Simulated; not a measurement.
# Mo3S4: field gradients as cell or settings change, part 3 of 4

Aim: follow the field gradients at the nuclei of Mo3S4 through further changes. The cell is a structure deposited in the COD. Its positions were relaxed in an earlier run. Planned: z stretched by -2 %, ions relaxed; z stretched by -1 %, ions relaxed; z stretched by +1 %, ions relaxed; z stretched by +2 %, ions relaxed.

DFT, PBE, plane-wave PAW, default files, scalar-relativistic, frozen cores.

## Step 4: Z stretched by +1 %, ions relaxed

File input.yaml:

```yaml
crystal:
  lattice:
    - [4.5999991957, 2.6558107739, 3.6629367]
    - [-4.5999991957, 2.6558107739, 3.6629367]
    - [0.0, -5.3116215478, 3.6629367]
  atoms:
    - { symbol: Mo, position: [0.2119459901, 0.4054849898, 0.5509156288] }
    - { symbol: Mo, position: [0.5509156288, 0.2119459901, 0.4054849898] }
    - { symbol: Mo, position: [0.4054849898, 0.5509156288, 0.2119459901] }
    - { symbol: Mo, position: [0.7880540099, 0.5945150102, 0.4490843712] }
    - { symbol: Mo, position: [0.4490843712, 0.7880540099, 0.5945150102] }
    - { symbol: Mo, position: [0.5945150102, 0.4490843712, 0.7880540099] }
    - { symbol: S, position: [0.219355624, 0.219355624, 0.219355624] }
    - { symbol: S, position: [0.780644376, 0.780644376, 0.780644376] }
    - { symbol: S, position: [0.3872198, 0.1317742036, 0.7356728982] }
    - { symbol: S, position: [0.7356728982, 0.3872198, 0.1317742036] }
    - { symbol: S, position: [0.1317742036, 0.7356728982, 0.3872198] }
    - { symbol: S, position: [0.6127802, 0.8682257964, 0.2643271018] }
    - { symbol: S, position: [0.2643271018, 0.6127802, 0.8682257964] }
    - { symbol: S, position: [0.8682257964, 0.2643271018, 0.6127802] }
kpoints:
  mp_grid: { grid: [6, 6, 6] }
scf:
  occupations: { method: fermi_dirac, width: 0.05 }
hamiltonian:
  xc: pbe
  pseudopotentials: { kind: paw, frozen_core: stored }
output:
  forces: true
  stress: true
  populations: true
  efg: { quadrupole_moments_barn: { Mo: -0.022, S: -0.0694 } }
relax:
  f_tol: 0.02
  max_steps: 60
```

Run with:

```
> dft run input.yaml --threads 4 --pin off --max-ram 8192MiB --backend cpu --events-out ev --progress --plain --runs-dir out
```

The log of the run:

```text
Warning: output.stress: scf.convergence.dr2_threshold = 1e-7 eV (the SCF's general default) is looser than the 1.4e-9 eV advised for a printed stress (1e-10 eV for each atom of the cell: 14). What an SCF threshold leaves in a stress goes as its square root, and in the free energy as the threshold itself, and one threshold admits the most on a small cell: of the crystals measured, under no hybrid functional and no lock of the moments, on runs that ended without the residual-converged pass, on stresses that held no estimate of that error, the worst erred by over 100 MPa in a component at 1e-7 eV an atom and by under 5 at 1e-10. Every solve of this run answers to scf.convergence.dr2_threshold, and the tensor of one is reported: a single SCF on the reported geometry and on this run's grids (its basis.xc_grid and basis.ecutrho_ratio typed), with scf.convergence.dr2_threshold at 1.4e-9 eV or tighter, prints it and tightens no other solve. Else set scf.convergence.dr2_threshold to 1.4e-9 eV or tighter. The threshold is an SCF's pass mark: one that does not reach it within its budget of iterations ends unconverged, or closes short of it on a stop that the run arms, and scf.convergence.dr2_threshold's page says what that costs each kind of run
Warning: RAYON_NUM_THREADS=4 ignored (pool sized by the plan → 4); use --threads N
Mo: output.efg is read without spin–orbit coupling, which moves field gradients at and beside such atoms by some per cent and up to a factor of two; PAW files take it under magnetization.noncollinear and magnetization.spin_orbit
Engine: dft, x86_64-unknown-linux-gnu
Pseudopotentials: kind: paw
Pseudopotential: Mo, paw, valence charge 14, recommended cutoff 420 eV (normal), Mo.paw
Pseudopotential: S, paw, valence charge 6, recommended cutoff 420 eV (normal), S.paw
Functional definition: PBE
  parameter kappa = 0.804
  parameter beta = 0.06672455060314922
  exchange = pbe_x(kappa = kappa, mu = beta*pi^2/3)
  correlation = pbe_c(beta = beta)
Crystal: 14 atoms, lattice volume = 268.495 Å³
Basis set: ecut = 420 eV, 5269 PW (Γ), exchange–correlation on 90×90×90 points (8 copies of the dense FFT grid, shifted against one another)
Bands: 80, of which v1, the nominal top of the filled ones, is band 66 counted from 1 (65 counted from 0)
Symmetry: 6 space group operations
Space group: R-3 (ITA 148), of the structure as read, at distance tolerance 6.5e-5 Å
k-points: 40 of 216
Non-local potential: Mo, projectors of the file, l = 0: 3, l = 1: 2, l = 2: 2, l = 3: 1
Non-local potential: S, projectors of the file, l = 0: 2, l = 1: 2, l = 2: 2
PAW form: soft (Blöchl's): semilocal exchange-correlation on the pseudo side does not see the compensation charge
PAW one-centre angular grid: Mo, 590 points (default); XC on 64 Gauss nodes
PAW one-centre angular grid: S, 110 points (default); XC on 64 Gauss nodes
Initial density: superposition of atomic densities (neutral atoms: chi_scale 0, normalization atom), corrected by the library's trained network
Initial wavefunctions: pseudopotential atomic-orbital guess
Functional: x = pbe(κ = 0.804, μ = 0.2195149727645171), c = pbe(β = 0.06672455060314922)
SCF iter   1: F=—  HF=-36962.472641 eV  |F-HF|=—  |Δ(HF+E_count)|=         —  Δρ=6.29e-3  dr2=6.35e-2  ethr=1.77e-3  ⟨swp⟩=7.1  Hψ=13291  notcnv=0  defer=31
preconditioner: auto → LDOS  [metal: Δε(μ)=0.006 eV  Ē_g=7.108 eV  σ=0.050 eV  W_gap=0.03  n_scr=80 (ndim 8)  ℏωp=20.8 eV  f_vac=0.071  D(μ)=7.56/eV (n_scr^D=56)  β→1.0]
SCF iter   2: F=—  HF=-36962.476614 eV  |F-HF|=—  |Δ(HF+E_count)|=   3.97e-3  Δρ=2.50e-3  dr2=2.95e-2  ethr=4.81e-5  ⟨swp⟩=2.0  Hψ=6465  notcnv=0  defer=168
SCF iter   3: F=—  HF=-36962.469261 eV  |F-HF|=—  |Δ(HF+E_count)|=   7.35e-3  Δρ=8.35e-4  dr2=2.88e-3  ethr=2.24e-5  ⟨swp⟩=2.0  Hψ=5824  notcnv=0  defer=168
SCF iter   4: F=—  HF=-36962.468654 eV  |F-HF|=—  |Δ(HF+E_count)|=   6.07e-4  Δρ=2.17e-4  dr2=1.25e-4  ethr=2.18e-6  ⟨swp⟩=2.0  Hψ=5450  notcnv=0  defer=168
iter 5 did not close the SCF: its close was put off for the readings that it lacked (scf_convergence_deferred on its scf_iter line)
SCF iter   5: F=-36962.468625 eV  HF=-36962.468627 eV  |F-HF|=2.19e-6  |Δ(HF+E_count)|=   2.69e-5  Δρ=4.90e-5  dr2=5.75e-6  ethr=9.44e-8  ⟨swp⟩=2.3  Hψ=5378  notcnv=0  defer=168
SCF iter   6: F=-36962.468628 eV  HF=-36962.468628 eV  |F-HF|=2.61e-7  |Δ(HF+E_count)|=   5.21e-7  Δρ=1.51e-5  dr2=5.91e-7  ethr=4.35e-9  ⟨swp⟩=2.0  Hψ=11306  notcnv=0
SCF 1 converged in 6 iterations: F = -36962.468628 eV  dr2 = 5.91e-7
relax step   1: F+E_penalty+E_count = -36962.46862755 eV  Δ(F+E_penalty+E_count) = +0.000e0 eV  max|allowed force component| = 3.274e-1 eV/Å  Δτ_max = 0.0000 Å  (6 SCF iters, dr2 threshold 1.00e-5 eV, accepted)
Initial density: handed on by an earlier stage of this run
Initial wavefunctions: those handed on with the density
iter 1 solved again at ethr=1.26e-5 eV; its pass at ethr=3.10e-3 eV (dr2=1.66e-2 eV) is discarded
SCF iter   1: F=—  HF=-36962.480640 eV  |F-HF|=—  |Δ(HF+E_count)|=         —  Δρ=2.49e-3  dr2=1.66e-2  ethr=1.26e-5  ⟨swp⟩=2.0  Hψ=9400  notcnv=0  defer=180
preconditioner: auto → LDOS  [metal: Δε(μ)=0.007 eV  Ē_g=7.140 eV  σ=0.050 eV  W_gap=0.03  n_scr=80 (ndim 8)  ℏωp=20.8 eV  f_vac=0.073  D(μ)=8.80/eV (n_scr^D=80)  β→1.0]
SCF iter   2: F=—  HF=-36962.478667 eV  |F-HF|=—  |Δ(HF+E_count)|=   1.97e-3  Δρ=9.92e-4  dr2=3.04e-3  ethr=1.26e-5  ⟨swp⟩=2.8  Hψ=5888  notcnv=0  defer=180
SCF iter   3: F=—  HF=-36962.478072 eV  |F-HF|=—  |Δ(HF+E_count)|=   5.96e-4  Δρ=2.57e-4  dr2=4.26e-4  ethr=2.30e-6  ⟨swp⟩=2.0  Hψ=5117  notcnv=0  defer=180
SCF iter   4: F=—  HF=-36962.477967 eV  |F-HF|=—  |Δ(HF+E_count)|=   1.04e-4  Δρ=8.29e-5  dr2=2.11e-5  ethr=3.23e-7  ⟨swp⟩=2.0  Hψ=5104  notcnv=0  defer=180
SCF iter   5: F=-36962.477962 eV  HF=-36962.477962 eV  |F-HF|=4.65e-7  |Δ(HF+E_count)|=   4.76e-6  Δρ=1.80e-5  dr2=9.57e-7  ethr=5.07e-9  ⟨swp⟩=5.0  Hψ=11932  notcnv=0
SCF 2 converged in 5 iterations: F = -36962.477962 eV  dr2 = 9.57e-7
relax step   2: F+E_penalty+E_count = -36962.47796196 eV  Δ(F+E_penalty+E_count) = -9.334e-3 eV  max|allowed force component| = 1.098e-1 eV/Å  Δτ_max = 0.0398 Å  (5 SCF iters, dr2 threshold 6.70e-6 eV, accepted)
SCF iter   1: F=—  HF=-36962.481471 eV  |F-HF|=—  |Δ(HF+E_count)|=         —  Δρ=1.01e-3  dr2=2.97e-3  ethr=1.58e-5  ⟨swp⟩=2.1  Hψ=6072  notcnv=0  defer=171
preconditioner: auto → LDOS  [metal: Δε(μ)=0.002 eV  Ē_g=7.141 eV  σ=0.050 eV  W_gap=0.01  n_scr=80 (ndim 8)  ℏωp=20.8 eV  f_vac=0.072  D(μ)=8.36/eV (n_scr^D=62)  β→1.0]
SCF iter   2: F=—  HF=-36962.481176 eV  |F-HF|=—  |Δ(HF+E_count)|=   2.95e-4  Δρ=4.36e-4  dr2=8.47e-4  ethr=2.25e-6  ⟨swp⟩=2.0  Hψ=5280  notcnv=0  defer=171
SCF iter   3: F=—  HF=-36962.480995 eV  |F-HF|=—  |Δ(HF+E_count)|=   1.81e-4  Δρ=1.42e-4  dr2=1.29e-4  ethr=6.42e-7  ⟨swp⟩=2.0  Hψ=5106  notcnv=0  defer=171
SCF iter   4: F=—  HF=-36962.481116 eV  |F-HF|=—  |Δ(HF+E_count)|=   1.21e-4  Δρ=3.16e-5  dr2=3.29e-6  ethr=9.81e-8  ⟨swp⟩=2.0  Hψ=5071  notcnv=0  defer=171
SCF iter   5: F=-36962.481115 eV  HF=-36962.481115 eV  |F-HF|=1.18e-7  |Δ(HF+E_count)|=   5.66e-7  Δρ=7.42e-6  dr2=2.12e-7  ethr=5.71e-10  ⟨swp⟩=5.0  Hψ=12278  notcnv=0
SCF 3 converged in 5 iterations: F = -36962.481115 eV  dr2 = 2.12e-7
relax step   3: F+E_penalty+E_count = -36962.48111530 eV  Δ(F+E_penalty+E_count) = -3.153e-3 eV  max|allowed force component| = 1.404e-2 eV/Å  Δτ_max = 0.0099 Å  (5 SCF iters, dr2 threshold 7.54e-7 eV, accepted)
iter 1 solved again at ethr=1.71e-10 eV; its pass at ethr=3.10e-3 eV (dr2=2.25e-7 eV) is discarded
SCF iter   1: F=—  HF=-36962.480778 eV  |F-HF|=—  |Δ(HF+E_count)|=         —  Δρ=7.60e-6  dr2=2.24e-7  ethr=1.71e-10  ⟨swp⟩=1.5  Hψ=7703  notcnv=0  defer=171
preconditioner: auto → LDOS  [metal: Δε(μ)=0.002 eV  Ē_g=7.138 eV  σ=0.050 eV  W_gap=0.01  n_scr=80 (ndim 8)  ℏωp=20.8 eV  f_vac=0.073  D(μ)=8.40/eV (n_scr^D=62)  β→1.0]
SCF iter   2: F=—  HF=-36962.481115 eV  |F-HF|=—  |Δ(HF+E_count)|=   3.37e-4  Δρ=4.41e-6  dr2=8.80e-8  ethr=7.58e-11  ⟨swp⟩=3.0  Hψ=12748  notcnv=0
SCF iter   3: F=-36962.481115 eV  HF=-36962.481115 eV  |F-HF|=1.44e-8  |Δ(HF+E_count)|=   1.92e-8  Δρ=1.69e-6  dr2=1.76e-8  ethr=6.67e-11  ⟨swp⟩=3.0  Hψ=11766  notcnv=0
SCF 4 converged in 3 iterations: F = -36962.481115 eV  dr2 = 1.76e-8
relax step   4: F+E_penalty+E_count = -36962.48111541 eV  Δ(F+E_penalty+E_count) = -1.160e-7 eV  max|allowed force component| = 1.394e-2 eV/Å  Δτ_max = 0.0000 Å  (3 SCF iters, accepted)
NSCF: frozen V_eff on 40 k-points
the band table was solved once a step of the walk had ended and its energy, with any forces and stress, was formed, with the checks that follow a solve (14207 applications of the Hamiltonian). They found nothing against the state; the energy, forces and stress were not computed again (output.eigenvalues in the input reference)
SCF converged after 3 iterations
Free energy (F): -36962.481115 eV
Harris-Foulkes:  -36962.481115 eV  (|F-HF|=1.44e-8)
Internal energy: -36962.412182 eV  (E = F + TS)
E sigma→0 (E₀):  -36962.446649 eV
Entropy (-TS):   -0.068933 eV (-4.924 meV/atom)
Fermi energy:    10.514159 eV
--- Per-component energies (eV) ---
  E_band       = -1036.607126
  E_kinetic    = 3514.397512
  E_local      = -12411.301999  (includes V_loc(G=0)·N_el)
  E_nonlocal   = 1084.273305
  E_hartree    = 4879.251266
  E_xc         = -1881.310218
  E_vxc        = -2078.577353  (∫ρ·V_xc dr)
  E_paw        = -24010.760878  (= ΣΔE_a)
  E_vpaw       = -903.908523  (= ΣTr[D̂ρ^β])
  E_aug_tail   = 0.000285  (compensation charges beyond the density's cutoff)
  E_ewald      = -8136.961453
  E_smearing   = -0.068933  (= −TS)
  E_closure    = 0.000000  (closes the sum)
  Σ components = -36962.481115   (vs F -36962.481115, Δ=0.00e0)
--- Forces (eV/Å), atoms counted from 1 ---
  atom   1  Mo    -0.00280127     0.00320976    -0.01393591
  atom   2  Mo    -0.00137910    -0.00403085    -0.01393591
  atom   3  Mo     0.00418037     0.00082109    -0.01393591
  atom   4  Mo     0.00280127    -0.00320976     0.01393591
  atom   5  Mo     0.00137910     0.00403085     0.01393591
  atom   6  Mo    -0.00418037    -0.00082109     0.01393591
  atom   7  S     -0.00000000    -0.00000000     0.00514072
  atom   8  S      0.00000000     0.00000000    -0.00514072
  atom   9  S      0.01268033     0.00132179    -0.00085199
  atom  10  S     -0.00748487     0.01032060    -0.00085199
  atom  11  S     -0.00519547    -0.01164238    -0.00085199
  atom  12  S     -0.01268033    -0.00132179     0.00085199
  atom  13  S      0.00748487    -0.01032060     0.00085199
  atom  14  S      0.00519547     0.01164238     0.00085199
  max |Σ_I F_I| component: 1.24e-17 eV/Å
--- Stress (GPa, compression-positive) ---
        1.366740       0.000000       0.000000
       -0.000000       1.366740      -0.000000
        0.000000       0.000000       0.995245
  P = ⅓ Tr σ = 1.2429 GPa (12.429 kbar)
--- PAW observables at the nuclei: V_zz in 10²¹ V/m², potentials from the cell's mean, atoms counted from 1 ---
  atom   1  Mo V_zz =    +1.833488   η = 0.5730   by run symmetry: allowed   C_q = -0.9753 MHz
            electrostatic potential = -6351.380170 V   contact ρ = none
  atom   2  Mo V_zz =    +1.833488   η = 0.5730   by run symmetry: allowed   C_q = -0.9753 MHz
            electrostatic potential = -6351.380170 V   contact ρ = none
  atom   3  Mo V_zz =    +1.833488   η = 0.5730   by run symmetry: allowed   C_q = -0.9753 MHz
            electrostatic potential = -6351.380170 V   contact ρ = none
  atom   4  Mo V_zz =    +1.833488   η = 0.5730   by run symmetry: allowed   C_q = -0.9753 MHz
            electrostatic potential = -6351.380170 V   contact ρ = none
  atom   5  Mo V_zz =    +1.833488   η = 0.5730   by run symmetry: allowed   C_q = -0.9753 MHz
            electrostatic potential = -6351.380170 V   contact ρ = none
  atom   6  Mo V_zz =    +1.833488   η = 0.5730   by run symmetry: allowed   C_q = -0.9753 MHz
            electrostatic potential = -6351.380170 V   contact ρ = none
  atom   7  S  V_zz =    -1.266389   η = 0.0000   by run symmetry: allowed   C_q = +2.1251 MHz
            electrostatic potential = -1636.878484 V   contact ρ = none
  atom   8  S  V_zz =    -1.266389   η = 0.0000   by run symmetry: allowed   C_q = +2.1251 MHz
            electrostatic potential = -1636.878484 V   contact ρ = none
  atom   9  S  V_zz =    -4.163027   η = 0.8622   by run symmetry: allowed   C_q = +6.9859 MHz
            electrostatic potential = -1636.086136 V   contact ρ = none
  atom  10  S  V_zz =    -4.163027   η = 0.8622   by run symmetry: allowed   C_q = +6.9859 MHz
            electrostatic potential = -1636.086136 V   contact ρ = none
  atom  11  S  V_zz =    -4.163027   η = 0.8622   by run symmetry: allowed   C_q = +6.9859 MHz
            electrostatic potential = -1636.086136 V   contact ρ = none
  atom  12  S  V_zz =    -4.163027   η = 0.8622   by run symmetry: allowed   C_q = +6.9859 MHz
            electrostatic potential = -1636.086136 V   contact ρ = none
  atom  13  S  V_zz =    -4.163027   η = 0.8622   by run symmetry: allowed   C_q = +6.9859 MHz
            electrostatic potential = -1636.086136 V   contact ρ = none
  atom  14  S  V_zz =    -4.163027   η = 0.8622   by run symmetry: allowed   C_q = +6.9859 MHz
            electrostatic potential = -1636.086136 V   contact ρ = none
--- Band table (eV; the first three rows and the last of 40) ---
  k-point 0: bands = ["-50.5157", "-50.4371", "-50.3931", "-50.3931", "-50.3746", "-50.3746", "-25.0334", "-24.8838", "-24.8667", "-24.8667", "-24.8173", "-24.8173", "-24.7963", "-24.5361", "-24.5361", "-24.4567", "-24.4099", "-24.4099", "-24.3970", "-24.3832", "-24.2543", "-24.2543", "-24.2345", "-24.2345", "-3.8251", "-2.7256", "-2.7256", "-2.6822", "-2.4827", "-2.4827", "-1.9474", "-1.6770", "4.3598", "4.3598", "4.8982", "4.8982", "5.1952", "5.2897", "5.7913", "5.7970", "5.8744", "5.8744", "6.2577", "6.2577", "6.4728", "6.5295", "6.5295", "6.5638", "6.5638", "6.8535", "7.0228", "7.2636", "7.9402", "7.9402", "8.2649", "8.2649", "8.4763", "8.8224", "8.8224", "9.3928", "9.3928", "9.8495", "9.8894", "10.4072", "10.4939", "10.4939", "11.3582", "11.3582", "11.8978", "11.9855", "11.9855", "12.5432", "12.5432", "12.7441", "12.8514", "13.0866", "13.0866", "13.0899", "13.0899", "13.8189"]
  k-point 1: bands = ["-50.5147", "-50.4384", "-50.3959", "-50.3931", "-50.3746", "-50.3716", "-25.0305", "-24.8932", "-24.8673", "-24.8607", "-24.8163", "-24.8125", "-24.7973", "-24.5421", "-24.5345", "-24.4621", "-24.4105", "-24.4083", "-24.4022", "-24.3720", "-24.2572", "-24.2556", "-24.2333", "-24.2326", "-3.7722", "-2.7933", "-2.7125", "-2.6945", "-2.4897", "-2.4741", "-1.9379", "-1.6940", "4.3589", "4.4342", "4.8222", "4.9056", "5.1968", "5.2859", "5.6049", "5.7058", "5.8454", "6.0335", "6.1545", "6.3158", "6.4895", "6.5525", "6.5891", "6.6777", "6.7399", "6.8429", "7.0311", "7.3530", "7.8056", "7.9654", "8.2526", "8.3712", "8.4020", "8.7968", "8.8111", "9.3796", "9.4185", "9.7758", "9.8666", "10.3689", "10.4381", "10.5280", "11.1325", "11.2658", "11.8331", "12.0099", "12.0879", "12.5924", "12.6610", "12.7419", "12.7599", "13.0210", "13.0383", "13.1616", "13.3098", "13.8920"]
  k-point 2: bands = ["-50.5125", "-50.4412", "-50.3997", "-50.3931", "-50.3746", "-50.3671", "-25.0246", "-24.9045", "-24.8685", "-24.8549", "-24.8143", "-24.8053", "-24.7981", "-24.5549", "-24.5315", "-24.4676", "-24.4135", "-24.4082", "-24.4050", "-24.3565", "-24.2624", "-24.2579", "-24.2309", "-24.2299", "-3.6361", "-2.9628", "-2.7304", "-2.6564", "-2.5117", "-2.4662", "-1.9046", "-1.7389", "4.3728", "4.5455", "4.7125", "4.9193", "5.1184", "5.3870", "5.4797", "5.5361", "5.8140", "6.0404", "6.2453", "6.2837", "6.5085", "6.5659", "6.6248", "6.6946", "7.0035", "7.1156", "7.1313", "7.4691", "7.6686", "7.9164", "8.1646", "8.2991", "8.4984", "8.7771", "8.8469", "9.3186", "9.4709", "9.5268", "9.8860", "10.2520", "10.3926", "10.5396", "10.8134", "11.1124", "11.8316", "12.0721", "12.2222", "12.5446", "12.5860", "12.6919", "12.9123", "13.0476", "13.0961", "13.2637", "13.4728", "13.8276"]
  k-point 39: bands = ["-50.5018", "-50.4508", "-50.4067", "-50.4067", "-50.3611", "-50.3611", "-24.9734", "-24.9045", "-24.8810", "-24.8810", "-24.8144", "-24.8009", "-24.8009", "-24.5503", "-24.5503", "-24.5362", "-24.4085", "-24.3763", "-24.3763", "-24.3222", "-24.2803", "-24.2803", "-24.2264", "-24.2264", "-3.0114", "-2.8658", "-2.8658", "-2.8583", "-2.6197", "-2.6197", "-2.0023", "-1.9652", "4.5914", "4.7507", "4.7507", "4.9207", "5.2754", "5.2754", "5.2936", "5.3105", "5.3105", "5.7122", "5.7512", "6.6079", "6.6079", "7.2174", "7.2174", "7.2653", "7.2952", "7.2952", "7.4666", "7.4666", "7.7856", "8.0381", "8.4146", "8.4146", "8.4675", "8.4675", "8.6935", "9.0714", "9.4712", "9.5128", "9.7890", "9.7890", "9.9424", "9.9424", "10.3701", "10.3701", "12.0375", "12.4179", "12.4179", "12.4879", "12.4879", "12.7546", "12.7546", "12.8774", "13.1382", "13.4882", "13.4882", "13.5926"]
--- Relaxed structure (4 steps of the walk, 4 accepted, 0 SCFs on fresh bases) ---
  F+E_penalty+E_count = -36962.48111541 eV   max|allowed force component| = 1.394e-2 eV/Å
  atoms:
    - { symbol: Mo, position: [0.21258212305513818, 0.4058300069588765, 0.5521242458290978] }
    - { symbol: Mo, position: [0.5521242458290978, 0.21258212305513816, 0.4058300069588765] }
    - { symbol: Mo, position: [0.40583000695887655, 0.5521242458290978, 0.21258212305513824] }
    - { symbol: Mo, position: [0.7874178769448615, 0.5941699930411232, 0.447875754170902] }
    - { symbol: Mo, position: [0.4478757541709019, 0.7874178769448615, 0.5941699930411233] }
    - { symbol: Mo, position: [0.5941699930411232, 0.447875754170902, 0.7874178769448615] }
    - { symbol: S, position: [0.22207326948142436, 0.22207326948142436, 0.22207326948142436] }
    - { symbol: S, position: [0.7779267305185754, 0.7779267305185754, 0.7779267305185754] }
    - { symbol: S, position: [0.38850447872095417, 0.13123732749506578, 0.7356359938316253] }
    - { symbol: S, position: [0.7356359938316251, 0.38850447872095417, 0.1312373274950659] }
    - { symbol: S, position: [0.13123732749506584, 0.7356359938316253, 0.3885044787209542] }
    - { symbol: S, position: [0.6114955212790456, 0.868762672504934, 0.26436400616837474] }
    - { symbol: S, position: [0.26436400616837474, 0.6114955212790457, 0.868762672504934] }
    - { symbol: S, position: [0.868762672504934, 0.2643640061683747, 0.6114955212790457] }
--- Löwdin populations: 14 sites ---
  site symbol       q [e]
     0     Mo     13.7115
     1     Mo     13.7115
     2     Mo     13.7115
     3     Mo     13.7115
     4     Mo     13.7115
     5     Mo     13.7115
     6      S      6.1708
     7      S      6.1708
     8      S      6.0683
     9      S      6.0683
    10      S      6.0683
    11      S      6.0683
    12      S      6.0683
    13      S      6.0683
  spilling = 0.007420 (of n_electrons = 132.000000)
```

Wall time 59 s (4 threads of Intel Xeon Platinum 8259CL at 2.50GHz (Skylake/Cascade Lake), shared host); peak memory 1.3 GiB.

Step by step:

```tsv
step	energy change (eV)	largest force component (eV/Å)
1	0.0000	0.327
2	-0.0093	0.110
3	-0.0125	0.014
4	-0.0125	0.014
```

Largest displacement: 0.030 Å (atom 8 and its like, S); mean 0.012 Å.

At the end: no gap over 0.1 eV on the mesh, largest force 0.015 eV/Å, pressure 1.2 GPa.

Beside the values of step 2 (V_zz in 10²¹ V/m²):

```tsv
site	atoms	V_zz, step 2	V_zz, step 4	η, step 2	η, step 4
Mo	1, 2, 3, …	2.89	1.83	0.43	0.57
S7	7, 8	-1.08	-1.27	0.00	0.00
S9	9, 10, 11, …	-4.15	-4.16	0.93	0.86
```

The sizes of the gradients above 0.15 moved by 17 % in the median, 37 % at the site that moves most (small gradients counted from 0.15; Mo, 2.89 to 1.83). With rigid cores the core electrons don't respond to the crystal's field.

(Part 3 of 4 ends here.)
